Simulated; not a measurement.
# C3H10OSi: single points with varied inputs, part 2 of 2

Gaussian basis; the settings change from run to run. Earlier steps stand in the parts before.

### Step 8. PBE/def2-TZVPD

Options: charge +1, multiplicity 2, restricted open-shell orbitals, high accuracy.

File in.yaml:

```yaml
crystal:
  periodic: [false, false, false]
  atoms:
    - {symbol: C, position_ang: [-1.030783, 0.433533, 0.993289]}
    - {symbol: C, position_ang: [-0.079502, -0.276073, 0.040723]}
    - {symbol: C, position_ang: [1.333413, -0.298060, 0.605558]}
    - {symbol: O, position_ang: [-0.532425, -1.607611, -0.208634]}
    - {symbol: Si, position_ang: [-0.106078, 0.548488, -1.676860]}
    - {symbol: H, position_ang: [-1.027114, -0.067338, 1.969884]}
    - {symbol: H, position_ang: [-0.735631, 1.473177, 1.156939]}
    - {symbol: H, position_ang: [-2.053082, 0.419136, 0.609997]}
    - {symbol: H, position_ang: [1.339655, -0.799120, 1.582045]}
    - {symbol: H, position_ang: [1.724024, 0.712121, 0.752948]}
    - {symbol: H, position_ang: [2.012199, -0.839536, -0.056453]}
    - {symbol: H, position_ang: [-0.541527, -2.083216, 0.629733]}
    - {symbol: H, position_ang: [0.350391, 1.959933, -1.540945]}
    - {symbol: H, position_ang: [0.810811, -0.166352, -2.601866]}
    - {symbol: H, position_ang: [-1.486153, 0.540318, -2.226957]}
basis:
  gaussian: {orbitals: def2-TZVPD}
total_charge: 1
magnetization: {spin_polarized: false, initial_magnetization: 1}
hamiltonian: {xc: {name: PBE}}
accuracy: high
output: {forces: true}
```

Command:

```
$ dft run in.yaml --threads 4 --pin off --events-out ev --progress --plain --max-ram 10444MiB
```

The log of the run:

```text
Functional definition: PBE
  name "PBE"
  cite "Perdew, Burke & Ernzerhof, Phys. Rev. Lett. 77, 3865 (1996) doi:10.1103/PhysRevLett.77.3865"
  parent pbe
  parameter kappa = 0.804
  parameter beta = 0.06672455060314922
  exchange = pbe_x(kappa = kappa, mu = beta*pi^2/3)
  correlation = pbe_c(beta = beta)
4821 factors; integrals over basis functions are off by at most 4.0e-9 eV
mean field evaluation 1: about -13149.7308 eV, gradient 1.1e2 eV
mean field evaluation 2: about -13149.7172 eV, gradient 1.1e2 eV
mean field evaluation 4: about -13167.6771 eV, gradient 6.1e1 eV
mean field evaluation 8: about -13178.2217 eV, gradient 2.6e1 eV
mean field evaluation 16: about -13180.0577 eV, gradient 6.4e0 eV
mean field evaluation 32: about -13176.5131 eV, gradient 2.2e1 eV
mean field evaluation 64: about -13179.8291 eV, gradient 3.2e0 eV
mean field evaluation 96: about -13141.8876 eV, gradient 9.9e1 eV
mean field -13180.15262534 eV, -484.3616751531 hartree, gradient 5.3e-9 eV, S^2 0.750000; 10 other end points of the search recorded, 0 dependent functions left out
the calculation of the forces begins
reference -13180.15263104 eV, -484.3616753625 hartree; 25, 24 occupied and 259, 260 virtual orbitals, 4821 factors
Total energy: -13180.15263104 eV, -484.3616753625 hartree
Atom 0 at    -1.030783     0.433533     0.993289 Å, force    -1.518350     1.193176    -0.373886 eV/Å
Atom 1 at    -0.079502    -0.276073     0.040723 Å, force     1.992226    -2.705703     2.307592 eV/Å
Atom 2 at     1.333413    -0.298060     0.605558 Å, force    -0.367828     0.377472    -0.759100 eV/Å
Atom 3 at    -0.532425    -1.607611    -0.208634 Å, force    -1.018993     1.675328    -0.560279 eV/Å
Atom 4 at    -0.106078     0.548488    -1.676860 Å, force    -0.260398     1.576342    -2.422100 eV/Å
Atom 5 at    -1.027114    -0.067338     1.969884 Å, force     0.231113    -0.444700    -0.005318 eV/Å
Atom 6 at    -0.735631     1.473177     1.156939 Å, force     0.171746     0.160814    -0.197911 eV/Å
Atom 7 at    -2.053082     0.419136     0.609997 Å, force    -0.287208     0.067952     0.051576 eV/Å
Atom 8 at     1.339655    -0.799120     1.582045 Å, force     0.076430    -0.200968     0.324019 eV/Å
Atom 9 at     1.724024     0.712121     0.752948 Å, force     0.017810     0.223677     0.162359 eV/Å
Atom 10 at     2.012199    -0.839536    -0.056453 Å, force     0.182324    -0.280061    -0.074981 eV/Å
Atom 11 at    -0.541527    -2.083216     0.629733 Å, force     0.742485    -1.036403     0.581020 eV/Å
Atom 12 at     0.350391     1.959933    -1.540945 Å, force     0.063662    -0.047725     0.394486 eV/Å
Atom 13 at     0.810811    -0.166352    -2.601866 Å, force     0.171084    -0.348634     0.277470 eV/Å
Atom 14 at    -1.486153     0.540318    -2.226957 Å, force    -0.196102    -0.210566     0.295052 eV/Å
Dipole moment:     0.063061    -0.025073     0.494929 e Å
```

Wall time 45 s (4 threads of Intel Xeon Platinum 8488C, shared host); peak memory 2.9 GiB.

Largest force 4.076 eV/Å.

### Step 9. rPW86-PBE/aug-pcseg-2

This run has charge +1, multiplicity 2, D3(BJ) with three-body dispersion.

in.yaml: that of step 8 with these lines changed.

```diff
@@ -19,7 +19,5 @@
 basis:
-  gaussian: {orbitals: def2-TZVPD}
+  gaussian: {orbitals: aug-pcseg-2}
 total_charge: 1
-magnetization: {spin_polarized: false, initial_magnetization: 1}
-hamiltonian: {xc: {name: PBE}}
-accuracy: high
-output: {forces: true}
+magnetization: {spin_polarized: true, initial_magnetization: 1}
+hamiltonian: {xc: {name: rPW86-PBE}, dispersion: d3bjatm}
```

Launched as before.

The log of the run:

```text
Functional definition: rPW86-PBE
  name "rPW86-PBE"
  cite "Murray, Lee & Langreth, J. Chem. Theory Comput. 5, 2754 (2009) doi:10.1021/ct900365q"
  cite "Perdew, Burke & Ernzerhof, Phys. Rev. Lett. 77, 3865 (1996) doi:10.1103/PhysRevLett.77.3865"
  parent pbe
  exchange = rpw86_x
  correlation = pbe_c
1755 factors; their error is unknown
mean field evaluation 1: about -13176.4771 eV, gradient 8.5e1 eV
mean field evaluation 2: about -12770.7967 eV, gradient 2.3e2 eV
mean field evaluation 4: about -13198.2612 eV, gradient 5.3e1 eV
mean field evaluation 8: about -13210.7006 eV, gradient 1.1e1 eV
mean field evaluation 16: about -13211.2331 eV, gradient 3.0e-1 eV
mean field evaluation 32: about -13211.1114 eV, gradient 4.3e-1 eV
mean field evaluation 64: about -13210.1451 eV, gradient 4.0e0 eV
mean field -13211.17266713 eV, -485.5016406624 hartree, gradient 1.7e-5 eV, S^2 0.751571; 10 other end points of the search recorded, 0 dependent functions left out
reference -13211.17281433 eV, -485.5016460720 hartree; 25, 24 occupied and 439, 440 virtual orbitals, 1755 factors
Total energy: -13211.51369810 eV, -485.5141733194 hartree
```

It took 2.1 min on 4 threads of Intel Xeon Platinum 8488C, shared host; peak memory 3.7 GiB.

⟨S²⟩ 0.752.

### Step 10. PBE0/aug-cc-pVDZ

This run has a grid of angular degree 47, a point charge of 2.00 e beside it, D3(BJ) with three-body dispersion.

in.yaml: that of step 9 with these lines changed.

```diff
@@ -19,5 +19,3 @@
 basis:
-  gaussian: {orbitals: aug-pcseg-2}
-total_charge: 1
-magnetization: {spin_polarized: true, initial_magnetization: 1}
-hamiltonian: {xc: {name: rPW86-PBE}, dispersion: d3bjatm}
+  gaussian: {orbitals: aug-cc-pVDZ, final_grid: {core_spheres: 20, valence_spheres: 16, degree: 47}, point_charges: [{charge: 2.00, position_ang: [6.801, -0.860, 0.807]}]}
+hamiltonian: {xc: {name: PBE0}, dispersion: d3bjatm}
```

Launched as before.

The log of the run:

```text
Functional definition: PBE0
  name "PBE0"
  cite "Adamo & Barone, J. Chem. Phys. 110, 6158 (1999) doi:10.1063/1.478522"
  cite "Perdew, Burke & Ernzerhof, Phys. Rev. Lett. 77, 3865 (1996) doi:10.1103/PhysRevLett.77.3865"
  parent pbe
  parameter a = 0.25
  parameter kappa = 0.804
  parameter beta = 0.06672455060314922
  exchange = (1 - a)*pbe_x(kappa = kappa, mu = beta*pi^2/3) + a*exact_x
  correlation = pbe_c(beta = beta)
1878 factors; their error is unknown
mean field evaluation 1: about -13178.3794 eV, gradient 6.9e1 eV
mean field evaluation 2: about -13131.1016 eV, gradient 1.3e2 eV
mean field evaluation 4: about -13189.3279 eV, gradient 1.1e1 eV
mean field evaluation 8: about -13189.7052 eV, gradient 2.9e-1 eV
mean field evaluation 16: about -13189.7464 eV, gradient 4.2e-4 eV
mean field -13189.74640853 eV, -484.7142401823 hartree, gradient 5.7e-5 eV, S^2 0.000000; 0 other end points of the search recorded, 0 dependent functions left out
reference -13189.74648184 eV, -484.7142428762 hartree; 25, 25 occupied and 184, 184 virtual orbitals, 1878 factors
Total energy: -13190.03781394 eV, -484.7249491335 hartree
```

It took 3.4 s on 4 threads of Intel Xeon Platinum 8488C, shared host; peak memory 0.69 GiB.

### Step 11. All runs side by side

```
                level  charge  multiplicity               geometry  functions  energy (eV)     time
       r2SCAN/cc-pVTZ       0             1                relaxed        294   -13197.076    3.1 s
   BHLYP/x2c-TZVPPall       0             1                 shaken        306   -13211.154      3 s
       MP2/def2-TZVPP       0             3                relaxed        306   -13167.999  2.1 min
       revPBE0/STO-3G       0             1                relaxed         39   -13037.761    0.4 s
  r2SCAN0/def2-mTZVPP       0             3                 shaken        158   -13176.520      8 s
   B97M-V/def2-mTZVPP       0             1                 shaken        158   -13189.483    6.5 s
       PBE/def2-TZVPD       1             2                relaxed        284   -13180.153     45 s
rPW86-PBE/aug-pcseg-2       1             2                relaxed        464   -13211.514  2.1 min
     PBE0/aug-cc-pVDZ       0             1  relaxed, point charge        209   -13190.038    3.4 s
```

### Step 12. Summary of results

What follows sums up all 2 parts.

```
                                         quantity                    value
                                             runs                        9
                                         quickest    revPBE0/STO-3G, 0.4 s
                                          slowest  MP2/def2-TZVPP, 2.1 min
spread of total energies, same state and geometry                 159.3 eV
```

In words: Run time spans a factor of 319, from revPBE0/STO-3G to MP2/def2-TZVPP. The jobs differ in tasks and options as well as level. The totals spread over 159 eV; they can't be compared across methods or bases.
